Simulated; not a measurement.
Molecular dynamics of Rb₈Tl₄Ir₄F₂₃

Input file:

```yaml
accuracy: low
crystal:
  lattice:
    - [9.254016, 0.0, 0.0]
    - [0.0, 9.254016, 0.0]
    - [0.0, 0.0, 9.254016]
  atoms:
    - { symbol: Rb, position: [0.75880897, 0.74381333, 0.76673507] }
    - { symbol: Rb, position: [0.23128729, 0.24655666, 0.27055273] }
    - { symbol: Tl, position: [0.50513115, 0.48278412, 0.52466489] }
    - { symbol: Ir, position: [-0.01975617, 0.01172155, 0.02484054] }
    - { symbol: F, position: [0.21323252, 0.44026496, 0.52971219] }
    - { symbol: F, position: [0.47342444, 0.54830893, 0.28944267] }
    - { symbol: F, position: [0.77354785, 0.54680561, 0.4872596] }
    - { symbol: F, position: [0.45383499, 0.22346402, 0.47900505] }
    - { symbol: F, position: [0.50676363, 0.78805057, 0.54823676] }
    - { symbol: Rb, position: [0.2374942, 0.22645333, 0.79623557] }
    - { symbol: Rb, position: [0.72570808, 0.74542565, 0.27881755] }
    - { symbol: Tl, position: [-0.02241894, 0.01545754, 0.50302046] }
    - { symbol: Ir, position: [0.48529051, 0.51125937, -0.0142201] }
    - { symbol: F, position: [0.69960047, 0.01751625, 0.50827344] }
    - { symbol: F, position: [0.01547718, 0.0104877, 0.23586304] }
    - { symbol: F, position: [0.26828613, -0.01865744, 0.54965941] }
    - { symbol: F, position: [0.01943662, 0.72255239, 0.47144992] }
    - { symbol: F, position: [-0.00370218, 0.27881406, 0.47007954] }
    - { symbol: F, position: [-0.0310136, 0.0141618, 0.79756031] }
    - { symbol: Rb, position: [0.22232755, 0.78612907, 0.21196875] }
    - { symbol: Rb, position: [0.73445847, 0.22366183, 0.73232473] }
    - { symbol: Tl, position: [-0.00667491, 0.50225509, -0.01318317] }
    - { symbol: Ir, position: [0.47251264, 0.00381041, 0.50224024] }
    - { symbol: F, position: [0.69216816, 0.47350204, -0.00196259] }
    - { symbol: F, position: [-0.03098155, 0.50445967, 0.68348209] }
    - { symbol: F, position: [0.26860717, 0.54045837, -0.05420091] }
    - { symbol: F, position: [-0.02079068, 0.2260834, 0.01814703] }
    - { symbol: F, position: [-0.03991499, 0.79582607, -0.01855482] }
    - { symbol: F, position: [0.08117641, 0.5123806, 0.26043434] }
    - { symbol: Rb, position: [0.7159576, 0.23867468, 0.22909848] }
    - { symbol: Rb, position: [0.21660338, 0.75149378, 0.75054236] }
    - { symbol: Tl, position: [0.48422295, -0.02151203, -0.00263996] }
    - { symbol: Ir, position: [0.00511628, 0.50480278, 0.47512704] }
    - { symbol: F, position: [0.20157697, 0.00026927, 0.03006877] }
    - { symbol: F, position: [0.49436912, 0.04969443, 0.71449773] }
    - { symbol: F, position: [0.76781553, 0.02282549, 0.05996505] }
    - { symbol: F, position: [0.53273709, 0.73009608, -0.00137478] }
    - { symbol: F, position: [0.4623713, 0.29206572, -0.01478372] }
    - { symbol: F, position: [0.44034213, -0.03019599, 0.28535491] }
basis:
  ecutwfc: 420.0
kpoints:
  mp_grid: { grid: [1, 1, 1] }
hamiltonian:
  xc: pbe
scf:
  occupations: { method: fermi_dirac, width: 0.05 }
  lower_state_search: "off"
md:
  timestep: 2
  n_steps: 210
  ensemble: nvt_nose_hoover
  temperature: 910.0
  initial_velocities: maxwell_boltzmann
  seed: 409875
  nose_hoover: { tau: 200.0, chain_length: 1 }
```

Launched with:

```bash
$ dft run input.yaml --threads 2 --pin off --max-ram 5120MiB --backend cpu --events-out ev --progress --plain --runs-dir out
```

It goes on from the last frame of an earlier run, with new velocities.

Output, in part (step lines):

```
md step     0: t =     0.00 fs  T =   910.0 K  F+E_penalty+E_count = -138261.73215925 eV  E_kin = 4.469811 eV  conserved = -138257.26234849 eV  (24 SCF iters)
md step     1: t =     2.00 fs  T =   911.3 K  F+E_penalty+E_count = -138261.73844293 eV  E_kin = 4.476168 eV  conserved = -138257.26227469 eV  (19 SCF iters)
md step     2: t =     4.00 fs  T =   902.0 K  F+E_penalty+E_count = -138261.69244659 eV  E_kin = 4.430741 eV  conserved = -138257.26170531 eV  (19 SCF iters)
md step     3: t =     6.00 fs  T =   884.0 K  F+E_penalty+E_count = -138261.60297035 eV  E_kin = 4.342168 eV  conserved = -138257.26081054 eV  (19 SCF iters)
md step     4: t =     8.00 fs  T =   860.0 K  F+E_penalty+E_count = -138261.48397459 eV  E_kin = 4.224225 eV  conserved = -138257.25979102 eV  (19 SCF iters)
md step     5: t =    10.00 fs  T =   833.3 K  F+E_penalty+E_count = -138261.35155291 eV  E_kin = 4.092863 eV  conserved = -138257.25880973 eV  (14 SCF iters)
md step     6: t =    12.00 fs  T =   806.9 K  F+E_penalty+E_count = -138261.22128954 eV  E_kin = 3.963561 eV  conserved = -138257.25799233 eV  (10 SCF iters)
md step     7: t =    14.00 fs  T =   783.7 K  F+E_penalty+E_count = -138261.10625083 eV  E_kin = 3.849331 eV  conserved = -138257.25741069 eV  (10 SCF iters)
[... lines left out ...]
```

The steps, from the saved trajectory:

```
time (fs)  T (K)  potential energy less start (eV)  conserved less start (meV/atom)
      0.0    910                             0.000                             0.00
     14.0    784                             0.626                             0.13
     28.0    755                             0.770                             0.09
     42.0    759                             0.763                             0.11
     56.0    781                             0.671                             0.08
     70.0    775                             0.725                             0.09
     84.0    839                             0.434                             0.04
     98.0    805                             0.639                             0.12
    112.0    785                             0.773                             0.11
    126.0    833                             0.579                             0.09
    140.0    854                             0.528                             0.11
    154.0    908                             0.310                             0.05
    168.0    838                             0.713                             0.12
    182.0    798                             0.959                             0.10
    196.0    763                             1.183                             0.11
    210.0    760                             1.260                             0.11
    224.0    774                             1.252                             0.07
    238.0    736                             1.511                             0.13
    252.0    801                             1.271                             0.12
    266.0    890                             0.922                             0.08
    280.0    848                             1.224                             0.17
    294.0    969                             0.727                             0.06
    308.0    899                             1.177                             0.11
    322.0    806                             1.727                             0.18
    336.0    965                             1.045                             0.10
    350.0   1011                             0.929                             0.08
    364.0    954                             1.316                             0.18
    378.0    998                             1.199                             0.08
    392.0    831                             2.116                             0.20
    406.0    931                             1.710                             0.15
    420.0   1095                             1.005                             0.10
```

All steps were run. The conserved energy stayed within 0.21 meV per atom of its start (net change 0.1 meV per atom), so the integration is sound. A run of 0.42 ps of so small a system gives no equilibrium averages. Limits of this set-up: coarse k mesh, odd electron count without spin, low accuracy level.

Mean squared displacements from the first frame to the last, about the centre of mass: Rb 0.43 Å², Tl 0.14 Å², Ir 0.22 Å², F 0.43 Å².

Last frame:

```xyz
39
Lattice="9.2540 0.0000 0.0000 0.0000 9.2540 0.0000 0.0000 0.0000 9.2540" Properties=species:S:1:pos:R:3
Rb 6.544 7.452 6.980
Rb 2.192 2.109 2.181
Tl 4.598 4.687 5.321
Ir -0.129 0.112 -0.152
F 2.063 4.761 5.319
F 5.219 4.593 2.874
F 7.238 4.742 4.636
F 4.367 2.348 4.896
F 4.853 7.602 4.528
Rb 2.397 2.097 6.813
Rb 6.814 7.083 2.255
Tl -0.056 0.087 4.337
Ir 4.267 4.337 -0.512
F 6.581 0.371 4.428
F -0.328 -0.229 1.821
F 2.573 0.256 4.826
F -0.424 6.751 5.169
F 0.351 2.640 4.599
F -0.334 0.208 6.949
Rb 2.807 6.497 2.393
Rb 7.091 2.249 6.472
Tl -0.351 4.568 0.109
Ir 4.556 0.350 4.676
F 6.125 4.596 -0.804
F -0.179 4.495 7.030
F 2.195 4.680 -0.027
F -0.411 2.131 0.357
F 0.264 7.406 -0.083
F 0.391 4.926 2.973
Rb 6.963 2.369 2.727
Rb 1.569 6.987 6.899
Tl 4.330 -0.285 0.066
Ir 0.066 4.660 4.882
F 1.913 0.017 -0.556
F 4.750 0.315 6.646
F 7.041 -0.011 -0.227
F 4.472 6.234 0.356
F 4.021 2.359 -0.318
F 4.172 0.083 2.734
```

Time of the run: 27 min on 2 threads of Arm Neoverse V1, on a shared host, peak memory 0.96 GiB.
